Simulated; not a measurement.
# BeBH (singlet): one geometry, many settings at a displaced geometry (v2), part 2 of 2

Gaussian basis; the settings change from run to run.

## (7) CCSDT on UHF/cc-pVDZ

in.yaml

```yaml
crystal:
  periodic: [false, false, false]
  atoms:
    - {symbol: B, position_ang: [0.084376, 0.005225, 1.804823]}
    - {symbol: Be, position_ang: [-0.080498, 0.013599, -0.225982]}
    - {symbol: H, position_ang: [-0.003878, -0.018825, -1.578841]}
basis:
  gaussian: {orbitals: cc-pVDZ}
magnetization: {spin_polarized: true, initial_magnetization: 0}
correlation: {method: ccsdt, electrons: valence}
scf: {lower_state_search: light}
```

The run is started by

```bash
$ dft run in.yaml --threads 1 --pin off --events-out ev --progress --plain --max-ram 2393MiB
```

What it wrote:

```text
Functional definition: HF
  name "HF"
  cite "Fock, Z. Phys. 61, 126 (1930) doi:10.1007/BF01340294"
  parent pbe
  exchange = exact_x
  correlation = 0
576 factors; integrals over basis functions are off by at most 2.1e-7 eV
mean field evaluation 1: about -1079.9052 eV, gradient 7.4e0 eV
mean field evaluation 2: about -1079.9414 eV, gradient 7.5e0 eV
mean field evaluation 4: about -1080.9486 eV, gradient 6.6e-1 eV
mean field evaluation 8: about -1080.9606 eV, gradient 1.5e-3 eV
mean field evaluation 16: about -1081.4955 eV, gradient 2.0e-2 eV
mean field evaluation 32: about -1081.4956 eV, gradient 1.4e-2 eV
mean field evaluation 64: about -1081.4951 eV, gradient 1.2e-1 eV
mean field evaluation 96: about -1080.9606 eV, gradient 3.7e-4 eV
mean field evaluation 128: about -1081.0239 eV, gradient 5.7e-1 eV
mean field evaluation 160: about -1073.5700 eV, gradient 1.6e1 eV
mean field evaluation 192: about -1080.2319 eV, gradient 6.5e0 eV
mean field evaluation 224: about -1081.4955 eV, gradient 9.6e-3 eV
mean field evaluation 256: about -1081.0994 eV, gradient 6.4e-1 eV
mean field evaluation 288: about -1081.4956 eV, gradient 8.5e-3 eV
mean field evaluation 320: about -1081.4956 eV, gradient 1.4e-2 eV
mean field evaluation 352: about -1081.1993 eV, gradient 1.5e0 eV
mean field evaluation 384: about -1081.4916 eV, gradient 2.9e-1 eV
mean field evaluation 416: about -1081.4955 eV, gradient 2.3e-6 eV
mean field evaluation 448: about -1081.4956 eV, gradient 3.1e-3 eV
mean field evaluation 480: about -1077.7552 eV, gradient 5.6e0 eV
mean field evaluation 512: about -1081.2540 eV, gradient 2.0e0 eV
mean field evaluation 544: about -1078.3111 eV, gradient 9.2e-1 eV
mean field evaluation 576: about -1081.4947 eV, gradient 1.2e-1 eV
mean field evaluation 608: about -1081.0239 eV, gradient 5.4e-1 eV
mean field evaluation 640: about -1079.3501 eV, gradient 1.1e-3 eV
mean field evaluation 672: about -1074.3415 eV, gradient 1.0e1 eV
mean field evaluation 704: about -1074.3897 eV, gradient 7.7e0 eV
mean field evaluation 736: about -1080.9084 eV, gradient 1.6e0 eV
mean field evaluation 768: about -1078.1848 eV, gradient 1.6e0 eV
mean field evaluation 800: about -1076.8588 eV, gradient 3.7e0 eV
mean field evaluation 832: about -1081.4898 eV, gradient 3.1e-1 eV
mean field evaluation 864: about -1080.4798 eV, gradient 2.0e0 eV
mean field evaluation 896: about -1081.0340 eV, gradient 1.7e-1 eV
mean field evaluation 928: about -1081.3097 eV, gradient 7.6e-1 eV
mean field evaluation 960: about -1077.7424 eV, gradient 6.0e0 eV
mean field evaluation 992: about -1081.0041 eV, gradient 1.5e0 eV
mean field evaluation 1024: about -1079.9481 eV, gradient 4.6e0 eV
mean field evaluation 1056: about -1079.3501 eV, gradient 3.2e-3 eV
mean field evaluation 1088: about -1081.0280 eV, gradient 2.5e-1 eV
mean field evaluation 1120: about -1081.0225 eV, gradient 8.0e-1 eV
mean field evaluation 1152: about -1081.0332 eV, gradient 1.9e-3 eV
mean field evaluation 1184: about -1076.9198 eV, gradient 1.5e0 eV
mean field evaluation 1216: about -1078.2525 eV, gradient 3.8e-1 eV
mean field evaluation 1248: about -1079.3514 eV, gradient 1.1e-1 eV
mean field evaluation 1280: about -1078.2531 eV, gradient 1.2e-2 eV
mean field evaluation 1312: about -1080.9590 eV, gradient 1.2e-1 eV
mean field evaluation 1344: about -1081.0351 eV, gradient 6.4e-2 eV
mean field evaluation 1376: about -1081.0290 eV, gradient 8.0e-1 eV
mean field evaluation 1408: about -1079.3492 eV, gradient 4.0e-2 eV
mean field evaluation 1440: about -1079.3497 eV, gradient 2.8e-2 eV
mean field evaluation 1472: about -1078.3081 eV, gradient 1.6e-2 eV
mean field evaluation 1504: about -1076.8433 eV, gradient 2.9e-2 eV
mean field evaluation 1536: about -1076.8433 eV, gradient 5.2e-3 eV
mean field evaluation 1568: about -1078.2530 eV, gradient 5.6e-5 eV
mean field -1081.49562258 eV, -39.7442310657 hartree, gradient 2.1e-10 eV, S^2 0.840641; 28 other end points of the search recorded, 0 dependent functions left out
determinant -1081.49562258 eV, -39.7442310657 hartree, with singles and doubles -1084.40232851 eV, -39.8510505386 hartree
determinant -1081.49548018 eV, -39.7442258328 hartree, with singles and doubles -1084.40184018 eV, -39.8510325927 hartree
determinant -1081.03565435 eV, -39.7273275450 hartree, with singles and doubles -1083.99037265 eV, -39.8359114398 hartree
determinant -1081.03322458 eV, -39.7272382525 hartree, with singles and doubles -1083.98837220 eV, -39.8358379245 hartree
determinant -1079.35012099 eV, -39.6653853367 hartree, with singles and doubles -1082.55949241 eV, -39.7833275610 hartree
determinant -1078.31162207 eV, -39.6272212054 hartree, with singles and doubles -1081.74710118 eV, -39.7534727339 hartree
determinant -1078.30807097 eV, -39.6270907046 hartree, with singles and doubles -1081.73049701 eV, -39.7528625419 hartree
determinant -1078.24850221 eV, -39.6249015932 hartree, with singles and doubles -1081.80489890 eV, -39.7555967608 hartree
determinant -1081.49562258 eV, -39.7442310657 hartree, with singles and doubles -1084.42900583 eV, -39.8520309118 hartree
determinant -1081.49548018 eV, -39.7442258328 hartree, with singles and doubles -1084.42881831 eV, -39.8520240207 hartree
determinant -1081.03565435 eV, -39.7273275450 hartree, with singles and doubles -1084.03869512 eV, -39.8376872577 hartree
determinant -1081.03322458 eV, -39.7272382525 hartree, with singles and doubles -1084.03683990 eV, -39.8376190797 hartree
determinant -1080.96063159 eV, -39.7245705097 hartree, with singles and doubles -1084.41613287 eV, -39.8515578392 hartree
determinant -1080.96063159 eV, -39.7245705097 hartree, with singles and doubles -1084.41786115 eV, -39.8516213525 hartree
determinant -1078.25302511 eV, -39.6250678068 hartree, with singles and doubles -1081.80878939 eV, -39.7557397339 hartree
1 core orbitals not correlated: weight in the atoms' cores, before any rotation towards them, 1.000 or more for the frozen orbitals, at most 0.000 for the correlated occupied ones
reference -1081.49562258 eV, -39.7442310657 hartree; 4, 4 occupied and 28, 28 virtual orbitals, 576 factors
second order -2.01837189 eV of doubles, -0.00000000 eV of singles
cycle   1  -2.55158137 eV  change   -5.3e-1 eV  update   7.2e-2
cycle   2  -2.90286057 eV  change   -3.5e-1 eV  update   4.0e-2
cycle   3  -2.96539542 eV  change   -6.3e-2 eV  update   2.1e-2
cycle   4  -2.99027226 eV  change   -2.5e-2 eV  update   1.3e-2
cycle   5  -3.00254020 eV  change   -1.2e-2 eV  update   9.0e-3
cycle   6  -3.00817856 eV  change   -5.6e-3 eV  update   5.5e-3
cycle   7  -3.01374562 eV  change   -5.6e-3 eV  update   3.5e-3
cycle   8  -3.01573660 eV  change   -2.0e-3 eV  update   2.2e-3
cycle   9  -3.01544625 eV  change    2.9e-4 eV  update   1.6e-3
cycle  10  -3.01533719 eV  change    1.1e-4 eV  update   1.4e-3
cycle  11  -3.01592041 eV  change   -5.8e-4 eV  update   1.3e-3
cycle  12  -3.01628441 eV  change   -3.6e-4 eV  update   1.3e-3
cycle  13  -3.01634431 eV  change   -6.0e-5 eV  update   1.3e-3
cycle  14  -3.01591280 eV  change    4.3e-4 eV  update   1.3e-3
cycle  15  -3.01565409 eV  change    2.6e-4 eV  update   1.2e-3
cycle  16  -3.01563878 eV  change    1.5e-5 eV  update   1.2e-3
cycle  17  -3.01579657 eV  change   -1.6e-4 eV  update   1.2e-3
cycle  18  -3.01590459 eV  change   -1.1e-4 eV  update   1.2e-3
cycle  19  -3.01582116 eV  change    8.3e-5 eV  update   1.1e-3
cycle  20  -3.01571966 eV  change    1.0e-4 eV  update   1.1e-3
cycle  21  -3.01595906 eV  change   -2.4e-4 eV  update   1.0e-3
cycle  22  -3.01680112 eV  change   -8.4e-4 eV  update   9.8e-4
cycle  23  -3.01775698 eV  change   -9.6e-4 eV  update   8.2e-4
cycle  24  -3.01840890 eV  change   -6.5e-4 eV  update   1.1e-3
cycle  25  -3.01952335 eV  change   -1.1e-3 eV  update   8.6e-4
cycle  26  -3.02111019 eV  change   -1.6e-3 eV  update   6.3e-4
cycle  27  -3.02183968 eV  change   -7.3e-4 eV  update   4.4e-4
cycle  28  -3.02229799 eV  change   -4.6e-4 eV  update   3.1e-4
cycle  29  -3.02240251 eV  change   -1.0e-4 eV  update   2.0e-4
cycle  30  -3.02274063 eV  change   -3.4e-4 eV  update   2.4e-4
cycle  31  -3.02231836 eV  change    4.2e-4 eV  update   1.7e-4
cycle  32  -3.02251055 eV  change   -1.9e-4 eV  update   2.3e-4
cycle  33  -3.02249711 eV  change    1.3e-5 eV  update   7.7e-5
cycle  34  -3.02246794 eV  change    2.9e-5 eV  update   6.9e-5
cycle  35  -3.02247630 eV  change   -8.4e-6 eV  update   4.5e-5
cycle  36  -3.02252556 eV  change   -4.9e-5 eV  update   3.4e-5
cycle  37  -3.02253767 eV  change   -1.2e-5 eV  update   2.3e-5
cycle  38  -3.02253493 eV  change    2.7e-6 eV  update   1.9e-5
cycle  39  -3.02253223 eV  change    2.7e-6 eV  update   1.7e-5
cycle  40  -3.02253826 eV  change   -6.0e-6 eV  update   1.5e-5
cycle  41  -3.02254575 eV  change   -7.5e-6 eV  update   1.3e-5
cycle  42  -3.02255598 eV  change   -1.0e-5 eV  update   1.1e-5
cycle  43  -3.02256429 eV  change   -8.3e-6 eV  update   1.0e-5
cycle  44  -3.02256802 eV  change   -3.7e-6 eV  update   9.4e-6
cycle  45  -3.02257327 eV  change   -5.2e-6 eV  update   8.7e-6
cycle  46  -3.02257817 eV  change   -4.9e-6 eV  update   7.6e-6
cycle  47  -3.02258288 eV  change   -4.7e-6 eV  update   6.8e-6
cycle  48  -3.02259048 eV  change   -7.6e-6 eV  update   5.9e-6
cycle  49  -3.02259865 eV  change   -8.2e-6 eV  update   4.7e-6
cycle  50  -3.02260542 eV  change   -6.8e-6 eV  update   3.4e-6
cycle  51  -3.02260841 eV  change   -3.0e-6 eV  update   2.4e-6
cycle  52  -3.02261101 eV  change   -2.6e-6 eV  update   1.8e-6
cycle  53  -3.02261201 eV  change   -1.0e-6 eV  update   1.1e-6
cycle  54  -3.02261259 eV  change   -5.9e-7 eV  update   8.1e-7
cycle  55  -3.02261339 eV  change   -7.9e-7 eV  update   5.9e-7
cycle  56  -3.02261388 eV  change   -5.0e-7 eV  update   4.2e-7
cycle  57  -3.02261423 eV  change   -3.5e-7 eV  update   3.3e-7
cycle  58  -3.02261447 eV  change   -2.3e-7 eV  update   2.5e-7
Total energy: -1084.51823704 eV, -39.8553100985 hartree
```

Run time: 76 s. Hardware: 1 thread of AMD EPYC, shared host.

From the report: ⟨S²⟩ of the determinant 0.841 (pure singlet: 0.00); correlation -3.0226 eV; T1 0.110; largest double amplitude 0.11. The determinant is far from a pure spin state, so its energy mixes those of several spin states (harmless only where they are near-degenerate, as at dissociation).

## (8) The runs in one table

```csv
level,correlated,functions,energy (eV),time
HF/def2-SVP,,28,-1080.3356,2.6 s
CISD/STO-3G (relativity set),all,11,-1067.8197,0.4 s
"BCCD/6-31G* (on PBE0 orbitals, relativity set)",all,32,-1084.2923,2.4 s
CCSD on RHF/cc-pVTZ (relativity set),all,74,-1085.7427,9.6 s
CISD/x2c-TZVPPall,outside noble gas,64,-1084.8516,5.5 s
CCSDT on UHF/cc-pVDZ,valence,33,-1084.5182,76 s
```

## (9) Results

The summary covers parts 1 to 2.

```
quantity                                value
    runs                                    6
quickest  CISD/STO-3G (relativity set), 0.4 s
 slowest           CCSDT on UHF/cc-pVDZ, 76 s
```

Total energies in different bases, with other cores or another treatment of relativity can't be set against each other. CCSDT on UHF/cc-pVDZ took 190 times as long as CISD/STO-3G (relativity set); the jobs differ in more than the method.
